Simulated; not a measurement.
# ScCuO2: from the listed structure to its properties, part 2 of 4

The task, for ScCuO2: relax cell and atoms and see whether it has a gap, which orbitals make up the states near it and how charge is shared.

DFT r2SCAN, scalar-relativistic, plane waves, PAW. The steps go on from the part before.

## Step 3: Rough relaxation on the coarse mesh

File input.yaml:

```yaml
crystal:
  lattice:
    - [1.6077489855, 0.9282343096, 5.69633]
    - [-1.6077489855, 0.9282343096, 5.69633]
    - [0.0, -1.8564686191, 5.69633]
  atoms:
    - { symbol: Sc, position: [0.5, 0.5, 0.5] }
    - { symbol: Cu, position: [0.0, 0.0, 0.0] }
    - { symbol: O, position: [0.1052, 0.1052, 0.1052] }
    - { symbol: O, position: [0.8948, 0.8948, 0.8948] }
basis:
  ecutwfc: 500
kpoints:
  mp_grid: { grid: [6, 6, 6] }
hamiltonian:
  xc: r2scan
scf:
  occupations: { method: gaussian, width: 0.1 }
output:
  forces: true
  stress: true
  eigenvalues: true
relax:
  adjacent_minimum: "off"
  f_tol: 0.05
  max_steps: 80
  cell: { stress_tol: 0.5 }
```

On the command line:

```bash
dft run input.yaml --threads 1 --pin off --max-ram 2560MiB --backend cpu --events-out ev --progress --plain --runs-dir out
```

The log of the run:

```text
Warning: RAYON_NUM_THREADS=1 ignored (pool sized by the plan → 1); use --threads N
basis.fft_grid_basis auto: the FFT boxes are laid along the combinations [[1, 0, -1], [0, 1, -1], [0, 0, 1]] of the cell's own vectors, 3.215, 3.215 and 5.991 Å long. The dense box has 24×24×45 points. Along the cell's own vectors, as sized, it would have 45×45×45, 3.52 times as many. Of the 12 symmetry operations that the crystal satisfies within crystal.symmetry.tolerance (time reversal apart; of a slab, those that keep its plane) the dense box along the cell's own vectors carries 12, and the one as laid loses 8 of those. basis.fft_grid_basis: typed keeps the cell's own vectors: state it where this run's energies or levels are differenced outside the engine with another run's, or held beside a run that keeps those vectors.
Engine: dft, x86_64-unknown-linux-gnu
Pseudopotentials: kind: paw
Pseudopotential: Sc, paw, valence charge 11, recommended cutoff 500 eV (meta_gga), Sc.paw
Pseudopotential: Cu, paw, valence charge 19, recommended cutoff 500 eV (meta_gga), Cu.paw
Pseudopotential: O, paw, valence charge 6, recommended cutoff 500 eV (meta_gga), O.paw
Functional definition: r2SCAN
  parameter k0 = 0.174
  parameter k1 = 0.065
  parameter a1 = 4.9479
  exchange = r2scan_x(k0 = k0, k1 = k1, a1 = a1)
  correlation = r2scan_c
Crystal: 4 atoms, lattice volume = 51.006 Å³
Basis set: ecut = 500 eV, 1275 PW (Γ), FFT grids on a1−a3, a2−a3, a3, exchange–correlation on 96×96×180 points (64 copies of the dense FFT grid, shifted against one another)
Bands: 26, of which v1, the nominal top of the filled ones, is band 21 counted from 1 (20 counted from 0)
Symmetry: 12 space group operations
Space group: R-3m (ITA 166), of the structure as read, at distance tolerance 3.7e-5 Å
k-points: 32 of 216
Non-local potential: Sc, projectors of the file, l = 0: 3, l = 1: 2, l = 2: 3, l = 3: 1
Non-local potential: Cu, projectors of the file, l = 0: 3, l = 1: 2, l = 2: 3, l = 3: 1
Non-local potential: O, projectors of the file, l = 0: 2, l = 1: 2, l = 2: 1
PAW form: soft (Blöchl's): semilocal exchange-correlation on the pseudo side does not see the compensation charge
PAW frozen core: Sc, regenerated for the run's functional (the file was generated under x = pbe(κ = 0.804, μ = 0.2195149727645171), c = pbe(β = 0.06672455060314922))
PAW frozen core: Cu, regenerated for the run's functional (the file was generated under x = pbe(κ = 0.804, μ = 0.2195149727645171), c = pbe(β = 0.06672455060314922))
PAW frozen core: O, regenerated for the run's functional (the file was generated under x = pbe(κ = 0.804, μ = 0.2195149727645171), c = pbe(β = 0.06672455060314922))
PAW one-centre angular grid: Sc, 590 points (default); XC on 160 Gauss nodes
PAW one-centre angular grid: Cu, 590 points (default); XC on 160 Gauss nodes
PAW one-centre angular grid: O, 302 points (default); XC on 160 Gauss nodes
Initial density: superposition of atomic densities (neutral atoms: chi_scale 0, normalization atom), corrected by the library's trained network
Initial wavefunctions: pseudopotential atomic-orbital guess
Functional: x = r2scan, c = r2scan; τ floored in thin density (d = 2e-4 eV/Å³)
SCF iter   1: F=—  HF=-9914.127812 eV  |F-HF|=—  |Δ(HF+E_count)|=         —  Δρ=2.69e-2  dr2=2.86e-1  dr2_τ=1.51e-1  ethr=1.77e-3  ⟨swp⟩=4.4  Hψ=2946  notcnv=0
preconditioner: auto → none  [insulator: Δε(μ)=2.850 eV  Ē_g=14.470 eV  σ=0.100 eV  W_gap=1.00  n_scr=16 (ndim 8)  ℏωp=29.4 eV  f_vac=0.015  D(μ)=0.00/eV (n_scr^D=0)  ε∞_Penn≈5.1]
SCF iter   2: F=—  HF=-9914.274429 eV  |F-HF|=—  |Δ(HF+E_count)|=   1.47e-1  Δρ=4.03e-2  dr2=6.05e-1  dr2_τ=8.79e-3  ethr=6.80e-4  ⟨swp⟩=2.0  Hψ=1861  notcnv=0  defer=32  recentre
SCF iter   3: F=—  HF=-9914.159110 eV  |F-HF|=—  |Δ(HF+E_count)|=   1.15e-1  Δρ=8.60e-3  dr2=2.39e-2  dr2_τ=7.37e-4  ethr=6.80e-4  ⟨swp⟩=2.7  Hψ=1688  notcnv=0  defer=32
SCF iter   4: F=—  HF=-9914.155967 eV  |F-HF|=—  |Δ(HF+E_count)|=   3.14e-3  Δρ=2.18e-3  dr2=8.83e-4  dr2_τ=1.45e-4  ethr=5.68e-5  ⟨swp⟩=2.0  Hψ=1134  notcnv=0  defer=32
SCF iter   5: F=—  HF=-9914.156118 eV  |F-HF|=—  |Δ(HF+E_count)|=   1.51e-4  Δρ=3.28e-4  dr2=3.25e-5  dr2_τ=4.77e-6  ethr=2.10e-6  ⟨swp⟩=2.3  Hψ=1142  notcnv=0  defer=32
SCF iter   6: F=—  HF=-9914.156121 eV  |F-HF|=—  |Δ(HF+E_count)|=   3.02e-6  Δρ=1.05e-4  dr2=4.27e-6  dr2_τ=6.52e-7  ethr=7.74e-8  ⟨swp⟩=2.0  Hψ=1155  notcnv=0  defer=32
SCF iter   7: F=—  HF=-9914.156121 eV  |F-HF|=—  |Δ(HF+E_count)|=   3.94e-7  Δρ=3.48e-5  dr2=3.85e-7  dr2_τ=4.88e-8  ethr=1.02e-8  ⟨swp⟩=2.0  Hψ=1335  notcnv=0  defer=32
SCF iter   8: F=-9914.156122 eV  HF=-9914.156122 eV  |F-HF|=1.52e-8  |Δ(HF+E_count)|=   2.02e-7  Δρ=9.64e-6  dr2=3.14e-8  dr2_τ=1.51e-9  ethr=2.38e-10  ⟨swp⟩=8.1  Hψ=3590  notcnv=0
SCF 1 converged in 8 iterations: F = -9914.156122 eV  dr2 = 3.14e-8
relax step   1: F+E_penalty+E_count = -9914.15612159 eV  Δ(F+E_penalty+E_count) = +0.000e0 eV  max|allowed force component| = 8.342e-1 eV/Å  Δτ_max = 0.0000 Å  P = -0.714 GPa  Ω = 51.006 Å³  (8 SCF iters, dr2 threshold 1.00e-7 eV, accepted)
Crystal: 4 atoms, lattice volume = 50.898 Å³
Basis set: ecut = 500 eV, 1287 PW (Γ), FFT grids on a1−a3, a2−a3, a3, exchange–correlation on 96×96×180 points (64 copies of the dense FFT grid, shifted against one another)
Initial density: handed on by an earlier stage of this run
Initial wavefunctions: those handed on with the density
iter 1 solved again at ethr=4.71e-6 eV; its pass at ethr=3.10e-3 eV (dr2=1.98e-3 eV) is discarded
SCF iter   1: F=—  HF=-9914.175725 eV  |F-HF|=—  |Δ(HF+E_count)|=         —  Δρ=3.12e-3  dr2=2.01e-3  dr2_τ=8.50e-2  ethr=4.71e-6  ⟨swp⟩=1.4  Hψ=4063  notcnv=0
preconditioner: auto → none  [insulator: Δε(μ)=2.449 eV  Ē_g=14.218 eV  σ=0.100 eV  W_gap=1.00  n_scr=16 (ndim 8)  ℏωp=29.4 eV  f_vac=0.018  D(μ)=0.00/eV (n_scr^D=0)  ε∞_Penn≈5.3]
SCF iter   2: F=—  HF=-9914.174814 eV  |F-HF|=—  |Δ(HF+E_count)|=   9.11e-4  Δρ=1.97e-3  dr2=7.62e-4  dr2_τ=7.70e-5  ethr=4.71e-6  ⟨swp⟩=2.0  Hψ=1522  notcnv=0
SCF iter   3: F=—  HF=-9914.174837 eV  |F-HF|=—  |Δ(HF+E_count)|=   2.25e-5  Δρ=1.38e-3  dr2=4.71e-4  dr2_τ=2.75e-5  ethr=1.81e-6  ⟨swp⟩=2.0  Hψ=1472  notcnv=0
SCF iter   4: F=—  HF=-9914.174824 eV  |F-HF|=—  |Δ(HF+E_count)|=   1.25e-5  Δρ=5.78e-4  dr2=5.64e-5  dr2_τ=1.06e-5  ethr=1.12e-6  ⟨swp⟩=2.0  Hψ=1080  notcnv=0
SCF iter   5: F=—  HF=-9914.174853 eV  |F-HF|=—  |Δ(HF+E_count)|=   2.91e-5  Δρ=2.70e-4  dr2=1.24e-5  dr2_τ=2.30e-6  ethr=1.34e-7  ⟨swp⟩=2.0  Hψ=983  notcnv=0
SCF iter   6: F=—  HF=-9914.174862 eV  |F-HF|=—  |Δ(HF+E_count)|=   8.33e-6  Δρ=9.16e-5  dr2=1.99e-6  dr2_τ=2.90e-7  ethr=2.96e-8  ⟨swp⟩=2.2  Hψ=1159  notcnv=0
SCF iter   7: F=-9914.174862 eV  HF=-9914.174862 eV  |F-HF|=2.05e-8  |Δ(HF+E_count)|=   5.84e-7  Δρ=2.81e-5  dr2=1.62e-7  dr2_τ=1.99e-8  ethr=9.52e-10  ⟨swp⟩=3.0  Hψ=3148  notcnv=0
SCF 2 converged in 7 iterations: F = -9914.174862 eV  dr2 = 1.62e-7
relax step   2: F+E_penalty+E_count = -9914.17486243 eV  Δ(F+E_penalty+E_count) = -1.874e-2 eV  max|allowed force component| = 1.661e-1 eV/Å  Δτ_max = 0.0318 Å  P = +0.474 GPa  Ω = 50.898 Å³  energy of the carried Pulay correction = +7.566e-5 eV  (7 SCF iters, dr2 threshold 4.00e-7 eV, accepted)
Crystal: 4 atoms, lattice volume = 50.799 Å³
iter 1 solved again at ethr=4.35e-7 eV; its pass at ethr=3.10e-3 eV (dr2=1.83e-4 eV) is discarded
SCF iter   1: F=—  HF=-9914.177920 eV  |F-HF|=—  |Δ(HF+E_count)|=         —  Δρ=7.44e-4  dr2=1.82e-4  dr2_τ=2.19e-3  ethr=4.35e-7  ⟨swp⟩=2.1  Hψ=4463  notcnv=0
preconditioner: auto → none  [insulator: Δε(μ)=2.462 eV  Ē_g=14.222 eV  σ=0.100 eV  W_gap=1.00  n_scr=16 (ndim 8)  ℏωp=29.5 eV  f_vac=0.018  D(μ)=0.00/eV (n_scr^D=0)  ε∞_Penn≈5.3]
SCF iter   2: F=—  HF=-9914.179567 eV  |F-HF|=—  |Δ(HF+E_count)|=   1.65e-3  Δρ=8.04e-4  dr2=2.02e-4  dr2_τ=9.85e-6  ethr=4.32e-7  ⟨swp⟩=2.0  Hψ=1504  notcnv=0
SCF iter   3: F=—  HF=-9914.179549 eV  |F-HF|=—  |Δ(HF+E_count)|=   1.78e-5  Δρ=3.58e-4  dr2=4.16e-5  dr2_τ=1.58e-6  ethr=4.32e-7  ⟨swp⟩=2.0  Hψ=1160  notcnv=0
SCF iter   4: F=—  HF=-9914.179546 eV  |F-HF|=—  |Δ(HF+E_count)|=   3.02e-6  Δρ=2.30e-4  dr2=1.44e-5  dr2_τ=1.14e-6  ethr=9.91e-8  ⟨swp⟩=2.0  Hψ=1174  notcnv=0
SCF iter   5: F=—  HF=-9914.179546 eV  |F-HF|=—  |Δ(HF+E_count)|=   5.56e-8  Δρ=5.56e-5  dr2=6.00e-7  dr2_τ=1.46e-7  ethr=3.44e-8  ⟨swp⟩=2.1  Hψ=1178  notcnv=0
SCF iter   6: F=-9914.179547 eV  HF=-9914.179547 eV  |F-HF|=3.26e-8  |Δ(HF+E_count)|=   4.76e-7  Δρ=2.12e-5  dr2=1.11e-7  dr2_τ=1.12e-8  ethr=9.52e-10  ⟨swp⟩=5.0  Hψ=3173  notcnv=0
SCF 3 converged in 6 iterations: F = -9914.179547 eV  dr2 = 1.11e-7
relax step   3: F+E_penalty+E_count = -9914.17954661 eV  Δ(F+E_penalty+E_count) = -4.684e-3 eV  max|allowed force component| = 9.243e-2 eV/Å  Δτ_max = 0.0025 Å  P = +0.346 GPa  Ω = 50.799 Å³  energy of the carried Pulay correction = +1.460e-4 eV  (6 SCF iters, dr2 threshold 4.00e-7 eV, accepted)
Crystal: 4 atoms, lattice volume = 50.844 Å³
iter 1 solved again at ethr=3.52e-7 eV; its pass at ethr=3.10e-3 eV (dr2=1.48e-4 eV) is discarded
SCF iter   1: F=—  HF=-9914.180057 eV  |F-HF|=—  |Δ(HF+E_count)|=         —  Δρ=6.98e-4  dr2=1.40e-4  dr2_τ=6.06e-4  ethr=3.52e-7  ⟨swp⟩=2.0  Hψ=4016  notcnv=0
preconditioner: auto → none  [insulator: Δε(μ)=2.473 eV  Ē_g=14.218 eV  σ=0.100 eV  W_gap=1.00  n_scr=16 (ndim 8)  ℏωp=29.5 eV  f_vac=0.018  D(μ)=0.00/eV (n_scr^D=0)  ε∞_Penn≈5.3]
SCF iter   2: F=—  HF=-9914.180453 eV  |F-HF|=—  |Δ(HF+E_count)|=   3.96e-4  Δρ=4.48e-4  dr2=7.04e-5  dr2_τ=5.86e-6  ethr=3.33e-7  ⟨swp⟩=2.0  Hψ=1504  notcnv=0
SCF iter   3: F=—  HF=-9914.180439 eV  |F-HF|=—  |Δ(HF+E_count)|=   1.39e-5  Δρ=3.48e-4  dr2=3.43e-5  dr2_τ=5.03e-7  ethr=1.68e-7  ⟨swp⟩=2.0  Hψ=1405  notcnv=0
SCF iter   4: F=—  HF=-9914.180436 eV  |F-HF|=—  |Δ(HF+E_count)|=   2.63e-6  Δρ=1.19e-4  dr2=5.34e-6  dr2_τ=5.91e-7  ethr=8.17e-8  ⟨swp⟩=2.0  Hψ=1053  notcnv=0
SCF iter   5: F=-9914.180435 eV  HF=-9914.180436 eV  |F-HF|=1.56e-7  |Δ(HF+E_count)|=   5.52e-7  Δρ=2.50e-5  dr2=2.82e-7  dr2_τ=2.64e-8  ethr=9.52e-10  ⟨swp⟩=3.0  Hψ=3303  notcnv=0
SCF 4 converged in 5 iterations: F = -9914.180435 eV  dr2 = 2.82e-7
relax step   4: F+E_penalty+E_count = -9914.18043539 eV  Δ(F+E_penalty+E_count) = -8.888e-4 eV  max|allowed force component| = 5.974e-3 eV/Å  Δτ_max = 0.0006 Å  P = +0.001 GPa  Ω = 50.844 Å³  energy of the carried Pulay correction = +1.137e-4 eV  (5 SCF iters, dr2 threshold 4.00e-7 eV, accepted)
Initial wavefunctions: pseudopotential atomic-orbital guess (no wavefunctions were taken with the density)
iter 1 solved again at ethr=4.97e-8 eV; its pass at ethr=3.10e-3 eV (dr2=2.09e-5 eV) is discarded
SCF iter   1: F=—  HF=-9914.180299 eV  |F-HF|=—  |Δ(HF+E_count)|=         —  Δρ=3.07e-5  dr2=3.25e-7  dr2_τ=1.10e-7  ethr=4.97e-8  ⟨swp⟩=3.0  Hψ=5329  notcnv=0
preconditioner: auto → none  [insulator: Δε(μ)=2.464 eV  Ē_g=14.218 eV  σ=0.100 eV  W_gap=1.00  n_scr=16 (ndim 8)  ℏωp=29.5 eV  f_vac=0.018  D(μ)=0.00/eV (n_scr^D=0)  ε∞_Penn≈5.3]
SCF iter   2: F=—  HF=-9914.180299 eV  |F-HF|=—  |Δ(HF+E_count)|=   5.16e-7  Δρ=3.64e-5  dr2=4.58e-7  dr2_τ=1.10e-8  ethr=7.74e-10  ⟨swp⟩=2.1  Hψ=1246  notcnv=0
SCF iter   3: F=—  HF=-9914.180299 eV  |F-HF|=—  |Δ(HF+E_count)|=   6.83e-8  Δρ=1.57e-5  dr2=6.50e-8  dr2_τ=4.04e-9  ethr=7.74e-10  ⟨swp⟩=2.2  Hψ=1259  notcnv=0
SCF iter   4: F=—  HF=-9914.180299 eV  |F-HF|=—  |Δ(HF+E_count)|=   6.25e-9  Δρ=5.19e-6  dr2=6.41e-9  dr2_τ=1.35e-9  ethr=1.55e-10  ⟨swp⟩=2.0  Hψ=1128  notcnv=0
SCF iter   5: F=-9914.180299 eV  HF=-9914.180299 eV  |F-HF|=1.76e-10  |Δ(HF+E_count)|=   4.42e-9  Δρ=1.20e-6  dr2=3.26e-10  dr2_τ=1.08e-10  ethr=9.52e-12  ⟨swp⟩=4.0  Hψ=2715  notcnv=0
SCF 5 converged in 5 iterations: F = -9914.180299 eV  dr2 = 3.26e-10
relax step   5: F+E_penalty+E_count = -9914.18029890 eV  Δ(F+E_penalty+E_count) = +1.365e-4 eV  max|allowed force component| = 6.155e-3 eV/Å  Δτ_max = 0.0000 Å  P = +0.002 GPa  Ω = 50.844 Å³  stress off target by 4.41e-2 GPa  SCF on the basis re-selected at this cell (its energy is not comparable with the rows above)  (5 SCF iters)
basis re-selected at this cell: Δ(F+E_penalty+E_count) = +1.365e-4 eV, ΔP = +0.001 GPa vs the last step (what re-selecting the basis moved, of the pressure what is left beyond the Pulay correction that the steps carried, after the strain that the cell walked since its last selection, with what the two solves' SCF thresholds leave and, on support functions, any second-order correction that the steps lacked; it is no measure of the basis error at this ecutwfc). This SCF's stress stands 4.41e-2 GPa from its target on what of the cell is left free (relax.cell.stress_tol is 5.00e-1 GPa) and its largest allowed force component is 6.16e-3 eV/Å (relax.f_tol is 5.00e-2 eV/Å): within both
SCF converged after 5 iterations
Free energy (F): -9914.180299 eV
Harris-Foulkes:  -9914.180299 eV  (|F-HF|=1.76e-10)
Internal energy: -9914.180299 eV  (E = F + TS)
E sigma→0 (E₀):  -9914.180299 eV
Fermi energy:    10.654451 eV
--- Per-component energies (eV) ---
  E_band       = -673.072109
  E_kinetic    = 916.372578
  E_local      = -6607.805824  (includes V_loc(G=0)·N_el)
  E_nonlocal   = 572.935883
  E_hartree    = 2792.030709
  E_xc         = -331.905244
  E_vxc        = -478.921113  (∫ρ·V_xc dr)
  E_paw        = -2964.932575  (= ΣΔE_a)
  E_vpaw       = -691.456004  (= ΣTr[D̂ρ^β])
  E_aug_tail   = 0.002090  (compensation charges beyond the density's cutoff)
  E_vtau       = 31.738860  (kinetic-family band-sum trace: ∫τ·v_τ [+ j·A + Jᵃ·Aᵃ] dr)
  E_ewald      = -4290.274434
  E_core_change = -0.603482  (= ΣΔE_core)
  E_smearing   = -0.000000  (= −TS)
  E_closure    = -0.000000  (closes the sum)
  Σ components = -9914.180299   (vs F -9914.180299, Δ=0.00e0)
--- Forces (eV/Å), atoms counted from 1 ---
  atom   1  Sc    -0.00000000     0.00000000     0.00000000
  atom   2  Cu     0.00000000    -0.00000000     0.00000000
  atom   3  O     -0.00000000     0.00000000     0.00615504
  atom   4  O      0.00000000    -0.00000000    -0.00615504
  max |Σ_I F_I| component: 4.63e-18 eV/Å
--- Stress (GPa, compression-positive) ---
       -0.018633       0.000000       0.000000
        0.000000      -0.018633       0.000000
        0.000000       0.000000       0.044139
  P = ⅓ Tr σ = 0.0023 GPa (0.023 kbar)
--- Band table (eV; the first three rows and the last of 32) ---
  k-point 0: bands = ["-105.6220", "-61.6321", "-61.3843", "-61.3843", "-41.4258", "-19.2514", "-18.8623", "-18.8623", "-10.5084", "-9.2188", "2.5645", "4.6578", "4.6578", "6.0171", "6.5908", "7.0006", "7.0006", "8.0161", "8.0161", "8.3911", "8.3911", "12.2596", "13.0985", "13.0985", "14.0040", "16.2664"]
  k-point 1: bands = ["-105.6220", "-61.6320", "-61.3853", "-61.3845", "-41.4104", "-19.2074", "-19.0325", "-18.8889", "-10.2485", "-9.3429", "2.8732", "4.3248", "4.8124", "5.8500", "6.3322", "6.6751", "7.2880", "7.9946", "8.1269", "8.4580", "8.4799", "12.6013", "13.0384", "13.4534", "13.9574", "15.5560"]
  k-point 2: bands = ["-105.6219", "-61.6318", "-61.3872", "-61.3851", "-41.3794", "-19.3615", "-19.1054", "-18.9417", "-9.8221", "-9.5082", "3.5067", "4.0477", "4.8877", "5.1541", "6.0814", "6.0902", "7.5841", "8.3422", "8.5037", "8.6655", "8.6670", "12.5680", "13.4483", "13.7849", "14.0246", "15.5163"]
  k-point 31: bands = ["-105.6220", "-61.6321", "-61.3843", "-61.3843", "-41.4258", "-19.2541", "-18.8623", "-18.8623", "-10.3348", "-9.4385", "3.8252", "4.2949", "4.9034", "4.9034", "6.2617", "6.2617", "6.6646", "8.0204", "8.0204", "9.0238", "9.0238", "13.0697", "13.0697", "13.5811", "13.7272", "15.8484"]
--- Relaxed structure (4 steps of the walk, 4 accepted, 1 SCFs on fresh bases) ---
  F+E_penalty+E_count = -9914.18029890 eV   max|allowed force component| = 6.155e-3 eV/Å   (the final SCF, on the basis selected at the relaxed cell)
  cell:  # Å, volume = 50.8444 Å³
    - [1.6079898703610551, 0.9283733845237557, 5.6765700426930605]
    - [-1.6079898703610551, 0.9283733845237557, 5.6765700426930605]
    - [2.1108479042083553e-34, -1.856746768997684, 5.67657004270121]
  atoms:
    - { symbol: Sc, position: [0.49999999999999994, 0.49999999999999994, 0.5] }
    - { symbol: Cu, position: [-5.842856258473337e-31, -5.843055909244048e-31, 1.1685221879924194e-30] }
    - { symbol: O, position: [0.1069496392089477, 0.1069496392089477, 0.1069496392089477] }
    - { symbol: O, position: [0.8930503607910522, 0.8930503607910522, 0.8930503607910523] }
```

Wall time 20 s (1 thread of Intel Xeon Platinum 8488C (Sapphire Rapids), shared host); peak memory 0.57 GiB.

Relaxation path:

```csv
step,E - E(step 1) (eV/cell),largest force component (eV/Å),pressure (GPa),volume (Å³)
1,0.0000,0.8342,-0.71,51.01
2,-0.0187,0.1661,0.47,50.90
3,-0.0234,0.0924,0.35,50.80
4,-0.0243,0.0060,0.00,50.84
5,-0.0242,0.0062,0.00,50.84
```

Step 1 is the start. Step 5 repeats the geometry before it on a plane-wave basis chosen anew for that cell, so its energy need not be comparable with the rows above.

Lengths and angles in the start's conventional setting:

|  | before | after | change |
| --- | --- | --- | --- |
| a (Å) | 3.215 | 3.216 | 0.0 % |
| b (Å) | 3.215 | 3.216 | 0.0 % |
| c (Å) | 17.089 | 17.030 | -0.3 % |
| volume (Å³/atom) | 12.75 | 12.71 | -0.3 % |
| shortest distance (Å) | 1.798 | 1.821 | +1.3 % |
| space group (0.01 Å) | R-3m | R-3m | same |

The run keeps the 12 symmetry operations of the start, so it could not have lowered the symmetry.

(Part 2 of 4 ends here.)
